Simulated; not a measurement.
# NaCl (Fm-3m): from the first guess to the electronic structure

Task: find the zero-pressure cell of NaCl (Fm-3m) and describe its electrons.

The COD cell was measured well above room temperature, so it is larger than a cold one.

Computed with an electronic-structure code (DFT PBE, scalar-relativistic, plane waves, PAW, unless a step's input says otherwise).

## 1. The starting structure

It takes space group Fm-3m (No. 225, cubic). The conventional cell has a = 5.682 Å, b = 5.682 Å, c = 5.682 Å, α = 90.00°, β = 90.00°, γ = 90.00°. Na (site symmetry m-3m) has 6 Cl at 2.84 Å in its first shell of neighbours. Cl (site symmetry m-3m) has 6 Na at 2.84 Å in its first shell of neighbours.

Structure file:

```cif
data_structure
_symmetry_space_group_name_H-M 'P 1'
_symmetry_Int_Tables_number 1
_cell_length_a 4.0180
_cell_length_b 4.0180
_cell_length_c 4.0180
_cell_angle_alpha 60.000
_cell_angle_beta 60.000
_cell_angle_gamma 60.000
_cell_volume 45.87
loop_
_atom_site_label
_atom_site_type_symbol
_atom_site_fract_x
_atom_site_fract_y
_atom_site_fract_z
_atom_site_occupancy
Na1 Na 0.00000 0.00000 0.00000 1
Cl1 Cl 0.50000 0.50000 0.50000 1
```

## 2. At the starting volume

The input, input.yaml:

```yaml
crystal:
  lattice:
    - [0.0, 2.8411578764, 2.8411578764]
    - [2.8411578764, 0.0, 2.8411578764]
    - [2.8411578764, 2.8411578764, 0.0]
  atoms:
    - { symbol: Na, position: [0.0, 0.0, 0.0] }
    - { symbol: Cl, position: [0.5, 0.5, 0.5] }
basis:
  ecutwfc: 420
  ecutrho_ratio: 4
kpoints:
  mp_grid: { grid: [10, 10, 10] }
hamiltonian:
  xc: pbe
scf:
  occupations: { method: gaussian, width: 0.05 }
output:
  forces: true
  stress: true
  eigenvalues: true
```

Command:

```bash
$ dft run input.yaml --threads 2 --pin off --max-ram 2662MiB --backend cpu --events-out ev --progress --plain --runs-dir out
```

The log of the run:

```text
Warning: RAYON_NUM_THREADS=2 ignored (pool sized by the plan → 2); use --threads N
Engine: dft, aarch64-unknown-linux-gnu
Pseudopotentials: kind: paw
Pseudopotential: Na, paw, valence charge 9, recommended cutoff 420 eV (normal), Na.paw
Pseudopotential: Cl, paw, valence charge 7, recommended cutoff 420 eV (normal), Cl.paw
Functional definition: PBE
  parameter kappa = 0.804
  parameter beta = 0.06672455060314922
  exchange = pbe_x(kappa = kappa, mu = beta*pi^2/3)
  correlation = pbe_c(beta = beta)
Crystal: 2 atoms, lattice volume = 45.869 Å³
Basis set: ecut = 420 eV, 893 PW (Γ), exchange–correlation on 54×54×54 points (8 copies of the dense FFT grid, shifted against one another)
Bands: 12, of which v1, the nominal top of the filled ones, is band 8 counted from 1 (7 counted from 0)
Symmetry: 48 space group operations
Space group: Fm-3m (ITA 225), of the structure as read, at distance tolerance 3.6e-5 Å
k-points: 47 of 1000
Non-local potential: Na, projectors of the file, l = 0: 3, l = 1: 2, l = 2: 1
Non-local potential: Cl, projectors of the file, l = 0: 2, l = 1: 2, l = 2: 2
PAW form: soft (Blöchl's): semilocal exchange-correlation on the pseudo side does not see the compensation charge
PAW one-centre angular grid: Na, 110 points (default); XC on 64 Gauss nodes
PAW one-centre angular grid: Cl, 110 points (default); XC on 64 Gauss nodes
Initial density: superposition of atomic densities (neutral atoms: chi_scale 0, normalization atom), corrected by the library's trained network
Initial wavefunctions: pseudopotential atomic-orbital guess
Functional: x = pbe(κ = 0.804, μ = 0.2195149727645171), c = pbe(β = 0.06672455060314922)
SCF iter   1: F=—  HF=-2569.554958 eV  |F-HF|=—  |Δ(HF+E_count)|=         —  Δρ=9.11e-4  dr2=5.43e-4  ethr=1.77e-3  ⟨swp⟩=5.8  Hψ=3311  notcnv=0
preconditioner: auto → none  [insulator: Δε(μ)=5.020 eV  Ē_g=13.479 eV  σ=0.050 eV  W_gap=1.00  n_scr=14 (ndim 8)  ℏωp=15.5 eV  f_vac=0.034  D(μ)=0.00/eV (n_scr^D=0)  ε∞_Penn≈2.3]
SCF iter   2: F=—  HF=-2569.555052 eV  |F-HF|=—  |Δ(HF+E_count)|=   9.43e-5  Δρ=1.04e-3  dr2=7.52e-4  ethr=3.40e-6  ⟨swp⟩=2.0  Hψ=1272  notcnv=0
SCF iter   3: F=—  HF=-2569.554851 eV  |F-HF|=—  |Δ(HF+E_count)|=   2.01e-4  Δρ=5.13e-4  dr2=1.91e-4  ethr=3.40e-6  ⟨swp⟩=2.0  Hψ=636  notcnv=0
SCF iter   4: F=—  HF=-2569.554794 eV  |F-HF|=—  |Δ(HF+E_count)|=   5.69e-5  Δρ=1.92e-4  dr2=2.73e-5  ethr=1.19e-6  ⟨swp⟩=2.2  Hψ=669  notcnv=0
SCF iter   5: F=—  HF=-2569.554834 eV  |F-HF|=—  |Δ(HF+E_count)|=   4.04e-5  Δρ=5.15e-5  dr2=1.96e-6  ethr=1.71e-7  ⟨swp⟩=2.0  Hψ=713  notcnv=0
SCF iter   6: F=—  HF=-2569.554834 eV  |F-HF|=—  |Δ(HF+E_count)|=   5.32e-7  Δρ=1.79e-5  dr2=2.32e-7  ethr=1.23e-8  ⟨swp⟩=2.0  Hψ=701  notcnv=0
SCF iter   7: F=-2569.554834 eV  HF=-2569.554834 eV  |F-HF|=5.29e-8  |Δ(HF+E_count)|=   5.22e-8  Δρ=9.86e-6  dr2=7.23e-8  ethr=6.25e-10  ⟨swp⟩=4.0  Hψ=1641  notcnv=0
SCF 1 converged in 7 iterations: F = -2569.554834 eV  dr2 = 7.23e-8
SCF converged after 7 iterations
Free energy (F): -2569.554834 eV
Harris-Foulkes:  -2569.554834 eV  (|F-HF|=5.29e-8)
Internal energy: -2569.554834 eV  (E = F + TS)
E sigma→0 (E₀):  -2569.554834 eV
Fermi energy:    3.448300 eV
--- Per-component energies (eV) ---
  E_band       = -237.442837
  E_kinetic    = 282.867748
  E_local      = -1540.677125  (includes V_loc(G=0)·N_el)
  E_nonlocal   = 143.535488
  E_hartree    = 543.436072
  E_xc         = -146.996015
  E_vxc        = -173.254206  (∫ρ·V_xc dr)
  E_paw        = -922.538878  (= ΣΔE_a)
  E_vpaw       = -36.791016  (= ΣTr[D̂ρ^β])
  E_aug_tail   = 0.000064  (compensation charges beyond the density's cutoff)
  E_ewald      = -929.182188
  E_smearing   = -0.000000  (= −TS)
  E_closure    = 0.000000  (closes the sum)
  Σ components = -2569.554834   (vs F -2569.554834, Δ=0.00e0)
--- Forces (eV/Å), atoms counted from 1 ---
  atom   1  Na    -0.00000000     0.00000000     0.00000000
  atom   2  Cl     0.00000000     0.00000000    -0.00000000
  max |Σ_I F_I| component: 3.37e-30 eV/Å
--- Stress (GPa, compression-positive) ---
        0.172140      -0.000000       0.000000
       -0.000000       0.172140       0.000000
        0.000000      -0.000000       0.172140
  P = ⅓ Tr σ = 0.1721 GPa (1.721 kbar)
--- Band table (eV; the first three rows and the last of 47) ---
  k-point 0: bands = ["-48.0165", "-19.9269", "-19.9269", "-19.9269", "-11.6701", "0.9370", "0.9370", "0.9370", "5.9591", "11.9486", "11.9486", "11.9486"]
  k-point 1: bands = ["-48.0165", "-19.9294", "-19.9271", "-19.9271", "-11.6417", "0.6995", "0.9117", "0.9117", "6.2825", "11.5787", "12.0748", "12.0748"]
  k-point 2: bands = ["-48.0163", "-19.9360", "-19.9276", "-19.9276", "-11.5661", "0.1666", "0.8470", "0.8470", "7.0265", "11.0174", "12.2429", "12.2429"]
  k-point 46: bands = ["-48.0156", "-19.9413", "-19.9380", "-19.9359", "-11.2979", "-0.3554", "-0.0434", "0.2281", "9.4592", "10.0762", "11.0237", "12.4151"]
```

Run time: 0.69 s. Hardware: 2 threads of Arm Neoverse V2, shared host; peak memory 0.29 GiB.

This gives: volume 22.934 Å³/atom, pressure 0.17 GPa, mesh gap 5.02 eV.

## 3. Volume 23.026 Å³/atom

input.yaml: that of step 2 with these lines changed.

```diff
@@ -2,5 +2,5 @@
   lattice:
-    - [0.0, 2.8411578764, 2.8411578764]
-    - [2.8411578764, 0.0, 2.8411578764]
-    - [2.8411578764, 2.8411578764, 0.0]
+    - [0.0, 2.8449410471, 2.8449410471]
+    - [2.8449410471, 0.0, 2.8449410471]
+    - [2.8449410471, 2.8449410471, 0.0]
   atoms:
```

Command:

```bash
$ dft run input.yaml --threads 2 --pin off --max-ram 2662MiB --backend cpu --events-out ev --progress --plain --runs-dir out
```

The log of the run, shortened:

```text
Warning: RAYON_NUM_THREADS=2 ignored (pool sized by the plan → 2); use --threads N
[...]
[... 4 set-up lines as earlier in the session ...]
[...]
Crystal: 2 atoms, lattice volume = 46.052 Å³
Basis set: ecut = 420 eV, 893 PW (Γ), exchange–correlation on 54×54×54 points (8 copies of the dense FFT grid, shifted against one another)
Bands: 12, of which v1, the nominal top of the filled ones, is band 8 counted from 1 (7 counted from 0)
[... 2 set-up lines as earlier in the session ...]
k-points: 47 of 1000
[...]
SCF iter   1: F=—  HF=-2569.555091 eV  |F-HF|=—  |Δ(HF+E_count)|=         —  Δρ=9.12e-4  dr2=5.49e-4  ethr=1.77e-3  ⟨swp⟩=5.8  Hψ=3293  notcnv=0
[...]
SCF iter   7: F=-2569.554975 eV  HF=-2569.554975 eV  |F-HF|=5.43e-8  |Δ(HF+E_count)|=   6.18e-8  Δρ=9.97e-6  dr2=7.43e-8  ethr=6.25e-10  ⟨swp⟩=4.0  Hψ=1645  notcnv=0
[...]
SCF converged after 7 iterations
Free energy (F): -2569.554975 eV
[...]
E sigma→0 (E₀):  -2569.554975 eV
Fermi energy:    3.411475 eV
[...]
--- Forces (eV/Å), atoms counted from 1 ---
  atom   1  Na    -0.00000000    -0.00000000    -0.00000000
  atom   2  Cl     0.00000000     0.00000000    -0.00000000
[...]
--- Stress (GPa, compression-positive) ---
        0.075497       0.000000       0.000000
        0.000000       0.075497       0.000000
        0.000000      -0.000000       0.075497
  P = ⅓ Tr σ = 0.0755 GPa (0.755 kbar)
--- Band table (eV; the first three rows and the last of 47) ---
  k-point 0: bands = ["-48.0540", "-19.9643", "-19.9643", "-19.9643", "-11.6910", "0.9076", "0.9076", "0.9076", "5.9148", "11.9152", "11.9152", "11.9152"]
[...]
```

It took 0.68 s on 2 threads of Arm Neoverse V2, shared host; peak memory 0.29 GiB.

This gives: volume 23.026 Å³/atom, pressure 0.08 GPa, gap on the mesh 5.01 eV.

## 4. Next volume: 23.099 Å³/atom

input.yaml: that of step 3 with these lines changed.

```diff
@@ -2,5 +2,5 @@
   lattice:
-    - [0.0, 2.8449410471, 2.8449410471]
-    - [2.8449410471, 0.0, 2.8449410471]
-    - [2.8449410471, 2.8449410471, 0.0]
+    - [0.0, 2.8479480661, 2.8479480661]
+    - [2.8479480661, 0.0, 2.8479480661]
+    - [2.8479480661, 2.8479480661, 0.0]
   atoms:
```

Command:

```bash
$ dft run input.yaml --threads 2 --pin off --max-ram 2662MiB --backend cpu --events-out ev --progress --plain --runs-dir out
```

The log of the run, shortened:

```text
Warning: RAYON_NUM_THREADS=2 ignored (pool sized by the plan → 2); use --threads N
[...]
[... 4 set-up lines as earlier in the session ...]
[...]
Crystal: 2 atoms, lattice volume = 46.198 Å³
Basis set: ecut = 420 eV, 893 PW (Γ), exchange–correlation on 54×54×54 points (8 copies of the dense FFT grid, shifted against one another)
Bands: 12, of which v1, the nominal top of the filled ones, is band 8 counted from 1 (7 counted from 0)
[... 2 set-up lines as earlier in the session ...]
k-points: 47 of 1000
[...]
SCF iter   1: F=—  HF=-2569.555134 eV  |F-HF|=—  |Δ(HF+E_count)|=         —  Δρ=8.98e-4  dr2=5.35e-4  ethr=1.77e-3  ⟨swp⟩=5.7  Hψ=3288  notcnv=0
[...]
SCF iter   7: F=-2569.555010 eV  HF=-2569.555010 eV  |F-HF|=4.91e-8  |Δ(HF+E_count)|=   5.75e-8  Δρ=9.45e-6  dr2=6.72e-8  ethr=6.25e-10  ⟨swp⟩=4.0  Hψ=1645  notcnv=0
[...]
SCF converged after 7 iterations
Free energy (F): -2569.555010 eV
[...]
E sigma→0 (E₀):  -2569.555010 eV
Fermi energy:    3.382366 eV
[...]
--- Forces (eV/Å), atoms counted from 1 ---
  atom   1  Na    -0.00000000     0.00000000    -0.00000000
  atom   2  Cl     0.00000000    -0.00000000    -0.00000000
[...]
--- Stress (GPa, compression-positive) ---
       -0.000028       0.000000       0.000000
        0.000000      -0.000028       0.000000
        0.000000      -0.000000      -0.000028
  P = ⅓ Tr σ = -0.0000 GPa (-0.000 kbar)
--- Band table (eV; the first three rows and the last of 47) ---
  k-point 0: bands = ["-48.0837", "-19.9939", "-19.9939", "-19.9939", "-11.7075", "0.8844", "0.8844", "0.8844", "5.8798", "11.8887", "11.8887", "11.8887"]
[...]
```

It took 0.69 s on 2 threads of Arm Neoverse V2, shared host; peak memory 0.29 GiB.

Result: volume 23.099 Å³/atom, pressure 0.00 GPa, gap on the mesh 5.00 eV.

## 5. The volume search in one table

```tsv
step	level	mesh	relaxed	volume (Å³/atom)	pressure (GPa)
2	PBE	10×10×10	nothing	22.934	0.17
3	PBE	10×10×10	nothing	23.026	0.08
4	PBE	10×10×10	nothing	23.099	0.00
```

The cell before and after:

| cell as typed | before | after | change |
| --- | --- | --- | --- |
| a (Å) | 4.018 | 4.028 | +0.2 % |
| b (Å) | 4.018 | 4.028 | +0.2 % |
| c (Å) | 4.018 | 4.028 | +0.2 % |
| volume (Å³/atom) | 22.934 | 23.099 | +0.7 % |
| shortest distance (Å) | 2.841 | 2.848 | +0.2 % |
| space group | Fm-3m | Fm-3m | same |

[end of part 1 of 2]
